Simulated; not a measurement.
**Si₅H₁₂: a few steps of dynamics**

What does Si₅H₁₂ do in its first 10 fs with a Nosé-Hoover thermostat, with the temperature set to 1500 K?

Program: an electronic-structure code, Gaussian basis. Level of theory: BLYP/6-31G* with D3(BJ) dispersion. These are calculated values, not measurements.

1 further run of the same task is left out (it didn't finish). Runs told in other sessions of the task aren't counted.

### Step 1. The geometry

The geometry comes from an earlier relaxation with PBE0-D4 in a triple-zeta def2 set; it is a stationary point, not always the lowest conformer.

SMILES `[SiH3][SiH2][SiH2][SiH2][SiH3]`, 17 atoms, charge 0, spin multiplicity 1.

Atoms are counted from 1 here; the program's logs count them from 0.

Bond lengths: Si1–Si2 2.338 Å, Si1–H6 1.488 Å, Si1–H7 1.487 Å, Si1–H8 1.488 Å, Si2–Si3 2.339 Å, Si2–H9 1.490 Å, Si2–H10 1.490 Å, Si3–Si4 2.339 Å, Si3–H11 1.490 Å, Si3–H12 1.490 Å, Si4–Si5 2.338 Å, Si4–H13 1.490 Å, Si4–H14 1.490 Å, Si5–H15 1.488 Å, Si5–H16 1.488 Å, Si5–H17 1.488 Å. Angles: Si2–Si1–H6 109.5°, Si2–Si1–H7 111.4°, Si2–Si1–H8 109.9°, H6–Si1–H7 108.7°, H6–Si1–H8 108.5°, H7–Si1–H8 108.8°, Si1–Si2–Si3 109.5°, Si1–Si2–H9 110.1°, Si1–Si2–H10 109.1°, Si3–Si2–H9 110.9°, Si3–Si2–H10 108.9°, H9–Si2–H10 108.2°, Si2–Si3–Si4 108.6°, Si2–Si3–H11 109.6°, Si2–Si3–H12 110.4°, Si4–Si3–H11 110.4°, Si4–Si3–H12 109.6°, H11–Si3–H12 108.4° and more.

### Step 2. Dynamics

in.yaml reads:

```yaml
crystal:
  periodic: [false, false, false]
  atoms:
    - {symbol: Si, position_ang: [-2.540926, 0.396630, -0.634364]}
    - {symbol: Si, position_ang: [-1.228163, -1.508890, -0.297131]}
    - {symbol: Si, position_ang: [0.910032, -1.150620, -1.175010]}
    - {symbol: Si, position_ang: [1.723948, 0.879900, -0.347265]}
    - {symbol: Si, position_ang: [1.501030, 0.919981, 1.980143]}
    - {symbol: H, position_ang: [-1.925008, 1.555472, 0.066376]}
    - {symbol: H, position_ang: [-3.921528, 0.203695, -0.115533]}
    - {symbol: H, position_ang: [-2.614622, 0.709583, -2.087047]}
    - {symbol: H, position_ang: [-1.871700, -2.693628, -0.931225]}
    - {symbol: H, position_ang: [-1.110846, -1.769052, 1.165416]}
    - {symbol: H, position_ang: [0.838990, -1.113265, -2.662921]}
    - {symbol: H, position_ang: [1.826542, -2.255768, -0.776314]}
    - {symbol: H, position_ang: [0.926440, 1.993430, -0.934126]}
    - {symbol: H, position_ang: [3.150536, 1.076499, -0.729188]}
    - {symbol: H, position_ang: [0.064091, 0.794751, 2.344762]}
    - {symbol: H, position_ang: [2.030968, 2.185527, 2.554830]}
    - {symbol: H, position_ang: [2.240223, -0.224225, 2.578599]}
basis:
  gaussian: {orbitals: "6-31G*"}
hamiltonian: {xc: {name: BLYP}, dispersion: d3bj}
md: {timestep: 0.5 fs, n_steps: 20, ensemble: nvt_nose_hoover, temperature: 1500, initial_velocities: maxwell_boltzmann, seed: 582}
```

Run with:

```console
dft run in.yaml --threads 4 --pin off --events-out ev --progress --plain --max-ram 11315MiB
```

The log of the run:

```text
Functional definition: BLYP
  name "BLYP"
  cite "Becke, Phys. Rev. A 38, 3098 (1988) doi:10.1103/PhysRevA.38.3098"
  cite "Lee, Yang & Parr, Phys. Rev. B 37, 785 (1988) doi:10.1103/PhysRevB.37.785"
  parameter beta = 0.0042
  parameter a = 0.04918
  parameter b = 0.132
  parameter c = 0.2533
  parameter d = 0.349
  exchange = b88_x(beta = beta)
  correlation = lyp_c(a = a, b = b, c = c, d = d)
1566 factors; their error is unknown
mean field evaluation 1: about -39577.2150 eV, gradient 2.1e1 eV
mean field evaluation 2: about -39578.8326 eV, gradient 1.1e1 eV
mean field evaluation 4: about -39579.3358 eV, gradient 7.8e-1 eV
mean field evaluation 8: about -39579.1684 eV, gradient 1.1e-1 eV
mean field -39579.16842488 eV, -1454.5076118903 hartree, gradient 2.6e-5 eV, S^2 0.000000; 0 other end points of the search recorded, 0 dependent functions left out
the calculation of the forces begins
reference -39579.16890201 eV, -1454.5076294248 hartree; 41, 41 occupied and 78, 78 virtual orbitals, 1566 factors
md step     0: t =     0.00 fs  T =  1500.0 K  F+E_penalty+E_count = -39580.32129529 eV  E_kin = 2.908350 eV  conserved = -39577.41294531 eV  (25 SCF iters)
these checks for a lower state are left out or cut short: starts, cluster_reference, orbital_swaps, neighbouring_geometries, increment
1566 factors; their error is unknown
mean field evaluation 16: about -39579.2858 eV, gradient 1.7e0 eV
mean field -39579.12929124 eV, -1454.5061737556 hartree, gradient 2.0e-5 eV, S^2 0.000000; 0 other end points of the search recorded, 0 dependent functions left out
the calculation of the forces begins
reference -39579.12976848 eV, -1454.5061912939 hartree; 41, 41 occupied and 78, 78 virtual orbitals, 1566 factors
md step     1: t =     0.50 fs  T =  1479.8 K  F+E_penalty+E_count = -39580.28137965 eV  E_kin = 2.869175 eV  conserved = -39577.41220470 eV  (27 SCF iters, 3 dispersion substeps)
these checks for a lower state are left out or cut short: starts, cluster_reference, orbital_swaps, neighbouring_geometries, increment
1566 factors; their error is unknown
mean field -39578.99783049 eV, -1454.5013426621 hartree, gradient 2.0e-5 eV, S^2 0.000000; 0 other end points of the search recorded, 0 dependent functions left out
the calculation of the forces begins
reference -39578.99830791 eV, -1454.5013602070 hartree; 41, 41 occupied and 78, 78 virtual orbitals, 1566 factors
md step     2: t =     1.00 fs  T =  1412.7 K  F+E_penalty+E_count = -39580.14978654 eV  E_kin = 2.739159 eV  conserved = -39577.41063078 eV  (26 SCF iters, 3 dispersion substeps)
[... from here on, the SCF cycles and remarks between the steps are left out ...]
md step     3: t =     1.50 fs  T =  1311.0 K  F+E_penalty+E_count = -39579.95031741 eV  E_kin = 2.541805 eV  conserved = -39577.40852588 eV  (26 SCF iters, 3 dispersion substeps)
md step     4: t =     2.00 fs  T =  1190.9 K  F+E_penalty+E_count = -39579.71532315 eV  E_kin = 2.309066 eV  conserved = -39577.40629571 eV  (27 SCF iters, 3 dispersion substeps)
md step     5: t =     2.50 fs  T =  1070.1 K  F+E_penalty+E_count = -39579.47921207 eV  E_kin = 2.074883 eV  conserved = -39577.40441280 eV  (26 SCF iters, 3 dispersion substeps)
md step     6: t =     3.00 fs  T =   963.4 K  F+E_penalty+E_count = -39579.27099344 eV  E_kin = 1.867872 eV  conserved = -39577.40327329 eV  (26 SCF iters, 3 dispersion substeps)
md step     7: t =     3.50 fs  T =   879.5 K  F+E_penalty+E_count = -39579.10808981 eV  E_kin = 1.705318 eV  conserved = -39577.40301736 eV  (26 SCF iters, 3 dispersion substeps)
md step     8: t =     4.00 fs  T =   820.6 K  F+E_penalty+E_count = -39578.99413120 eV  E_kin = 1.591028 eV  conserved = -39577.40346950 eV  (26 SCF iters, 3 dispersion substeps)
md step     9: t =     4.50 fs  T =   782.9 K  F+E_penalty+E_count = -39578.92163161 eV  E_kin = 1.517885 eV  conserved = -39577.40426139 eV  (27 SCF iters, 3 dispersion substeps)
md step    10: t =     5.00 fs  T =   759.9 K  F+E_penalty+E_count = -39578.87768054 eV  E_kin = 1.473346 eV  conserved = -39577.40502894 eV  (28 SCF iters, 3 dispersion substeps)
md step    11: t =     5.50 fs  T =   745.2 K  F+E_penalty+E_count = -39578.84958326 eV  E_kin = 1.444932 eV  conserved = -39577.40555592 eV  (27 SCF iters, 3 dispersion substeps)
md step    12: t =     6.00 fs  T =   734.3 K  F+E_penalty+E_count = -39578.82831358 eV  E_kin = 1.423664 eV  conserved = -39577.40579787 eV  (27 SCF iters, 3 dispersion substeps)
md step    13: t =     6.50 fs  T =   724.6 K  F+E_penalty+E_count = -39578.80940534 eV  E_kin = 1.405004 eV  conserved = -39577.40582597 eV  (28 SCF iters, 3 dispersion substeps)
md step    14: t =     7.00 fs  T =   715.9 K  F+E_penalty+E_count = -39578.79205042 eV  E_kin = 1.388024 eV  conserved = -39577.40575916 eV  (28 SCF iters, 3 dispersion substeps)
md step    15: t =     7.50 fs  T =   708.5 K  F+E_penalty+E_count = -39578.77734340 eV  E_kin = 1.373700 eV  conserved = -39577.40571754 eV  (27 SCF iters, 3 dispersion substeps)
md step    16: t =     8.00 fs  T =   703.0 K  F+E_penalty+E_count = -39578.76632378 eV  E_kin = 1.362982 eV  conserved = -39577.40579082 eV  (27 SCF iters, 3 dispersion substeps)
md step    17: t =     8.50 fs  T =   698.9 K  F+E_penalty+E_count = -39578.75830858 eV  E_kin = 1.355137 eV  conserved = -39577.40602944 eV  (27 SCF iters, 3 dispersion substeps)
md step    18: t =     9.00 fs  T =   694.6 K  F+E_penalty+E_count = -39578.74995474 eV  E_kin = 1.346823 eV  conserved = -39577.40643181 eV  (26 SCF iters, 3 dispersion substeps)
md step    19: t =     9.50 fs  T =   687.1 K  F+E_penalty+E_count = -39578.73538025 eV  E_kin = 1.332213 eV  conserved = -39577.40694117 eV  (27 SCF iters, 3 dispersion substeps)
these checks for a lower state are left out or cut short: starts, cluster_reference, orbital_swaps, neighbouring_geometries, increment
1566 factors; their error is unknown
mean field -39577.55102597 eV, -1454.4481735768 hartree, gradient 2.3e-5 eV, S^2 0.000000; 0 other end points of the search recorded, 0 dependent functions left out
the calculation of the forces begins
reference -39577.55150862 eV, -1454.4481913137 hartree; 41, 41 occupied and 78, 78 virtual orbitals, 1566 factors
1566 factors; their error is unknown
mean field -39577.55102597 eV, -1454.4481735768 hartree, gradient 2.3e-5 eV, S^2 0.000000; 1 other end points of the search recorded, 0 dependent functions left out
the calculation of the forces begins
reference -39577.55150862 eV, -1454.4481913137 hartree; 41, 41 occupied and 78, 78 virtual orbitals, 1566 factors
md step    20: t =    10.00 fs  T =   672.6 K  F+E_penalty+E_count = -39578.70731690 eV  E_kin = 1.304141 eV  conserved = -39577.40745338 eV  (26 SCF iters, 3 dispersion substeps)
Total energy: -39578.70779955 eV, -1454.4906842216 hartree
Atom 0 at    -2.542263     0.420633    -0.583714 Å, force    -1.860982    -0.973310    -1.684344 eV/Å
Atom 1 at    -1.201536    -1.531498    -0.329520 Å, force    -0.658798     0.173288     2.021188 eV/Å
Atom 2 at     0.882433    -1.214229    -1.185085 Å, force    -0.063828     1.561850     0.010438 eV/Å
Atom 3 at     1.776598     0.894038    -0.345141 Å, force    -0.186491     0.470847    -0.896903 eV/Å
Atom 4 at     1.470384     0.952180     1.964517 Å, force     1.325698    -0.773784     1.809868 eV/Å
Atom 5 at    -2.240988     1.581324     0.243381 Å, force     0.246561     0.393801     0.559677 eV/Å
Atom 6 at    -4.220225     0.240507    -0.689010 Å, force     2.023708     0.077177     0.329319 eV/Å
Atom 7 at    -2.140000     0.726331    -2.002162 Å, force    -0.162504     0.386982     0.000234 eV/Å
Atom 8 at    -1.648436    -2.732159    -1.159001 Å, force    -0.264100     0.221726     0.586303 eV/Å
Atom 9 at    -1.157679    -1.579799     1.232574 Å, force    -0.125413    -0.700083    -0.821241 eV/Å
Atom 10 at     0.162607    -1.210793    -2.561925 Å, force     1.372065    -0.158859     0.075799 eV/Å
Atom 11 at     1.920156    -2.132529    -0.624860 Å, force    -0.079094    -0.527027    -0.609262 eV/Å
Atom 12 at     0.995900     2.090214    -0.735292 Å, force    -0.569037     0.142193    -0.371378 eV/Å
Atom 13 at     3.115165     1.388698    -0.906344 Å, force    -0.136190    -0.575341     0.468202 eV/Å
Atom 14 at     0.124123     0.730847     2.554878 Å, force    -0.440779     0.063688    -0.444969 eV/Å
Atom 15 at     1.989153     2.183435     2.817081 Å, force    -0.129288    -0.853823    -0.878417 eV/Å
Atom 16 at     2.185595    -0.380706     2.452425 Å, force    -0.291527     1.070674    -0.154514 eV/Å
Dipole moment:     0.102904    -0.166156    -0.146070 e Å
```

Run time: 46 s. Hardware: 4 threads of Arm Neoverse V1, shared host.

### Step 3. The trajectory

Step by step, with energies from the first frame:

```
time (fs)  T (K)  potential (meV)  conserved (meV)  Si1–H7 (Å)
      0.0   1500              0.0             0.00       1.487
      0.5   1480             39.9             0.74       1.455
      1.0   1413            171.5             2.31       1.426
      1.5   1311            371.0             4.42       1.401
      2.0   1191            606.0             6.65       1.382
      2.5   1070            842.1             8.53       1.370
      3.0    963           1050.3             9.67       1.367
      3.5    880           1213.2             9.93       1.372
      4.0    821           1327.2             9.47       1.385
      4.5    783           1399.7             8.68       1.406
      5.0    760           1443.6             7.92       1.431
      5.5    745           1471.7             7.39       1.461
      6.0    734           1493.0             7.15       1.493
      6.5    725           1511.9             7.12       1.526
      7.0    716           1529.2             7.19       1.558
      7.5    708           1544.0             7.23       1.589
      8.0    703           1555.0             7.15       1.617
      8.5    699           1563.0             6.92       1.642
      9.0    695           1571.3             6.51       1.663
      9.5    687           1585.9             6.00       1.679
     10.0    673           1614.0             5.49       1.691
```

Positions (Å) and forces (eV/Å) at 10.0 fs:

```xyz
17

Si   -2.542    0.421   -0.584   -1.861   -0.973   -1.684
Si   -1.202   -1.531   -0.330   -0.659    0.173    2.021
Si    0.882   -1.214   -1.185   -0.064    1.562    0.010
Si    1.777    0.894   -0.345   -0.186    0.471   -0.897
Si    1.470    0.952    1.965    1.326   -0.774    1.810
H    -2.241    1.581    0.243    0.247    0.394    0.560
H    -4.220    0.241   -0.689    2.024    0.077    0.329
H    -2.140    0.726   -2.002   -0.163    0.387    0.000
H    -1.648   -2.732   -1.159   -0.264    0.222    0.586
H    -1.158   -1.580    1.233   -0.125   -0.700   -0.821
H     0.163   -1.211   -2.562    1.372   -0.159    0.076
H     1.920   -2.133   -0.625   -0.079   -0.527   -0.609
H     0.996    2.090   -0.735   -0.569    0.142   -0.371
H     3.115    1.389   -0.906   -0.136   -0.575    0.468
H     0.124    0.731    2.555   -0.441    0.064   -0.445
H     1.989    2.183    2.817   -0.129   -0.854   -0.878
H     2.186   -0.381    2.452   -0.292    1.071   -0.155
```

### Step 4. What came out

```
                              quantity                          value
                                length             20 steps of 0.5 fs
     temperature, first and last frame                    1500, 673 K
              temperature, second half  mean 713 K, from 673 to 760 K
                swing of the potential                       1614 meV
largest change of the conserved energy                       9.93 meV
                       range of Si1–H7               1.367 to 1.691 Å
```

**Reading.** From 1500 K at the start the temperature swings between 673 and 1500 K: with 17 atoms it has no steady value yet; energy flows between kinetic and potential parts, and any thermostat adds or takes heat. The conserved energy moves by 9.93 meV, 0.6 % of the potential's swing, so the step is short enough for this stretch. Si1–H7 swings most, by 0.32 Å; no bond breaks. A run of 10 fs gives no averages.
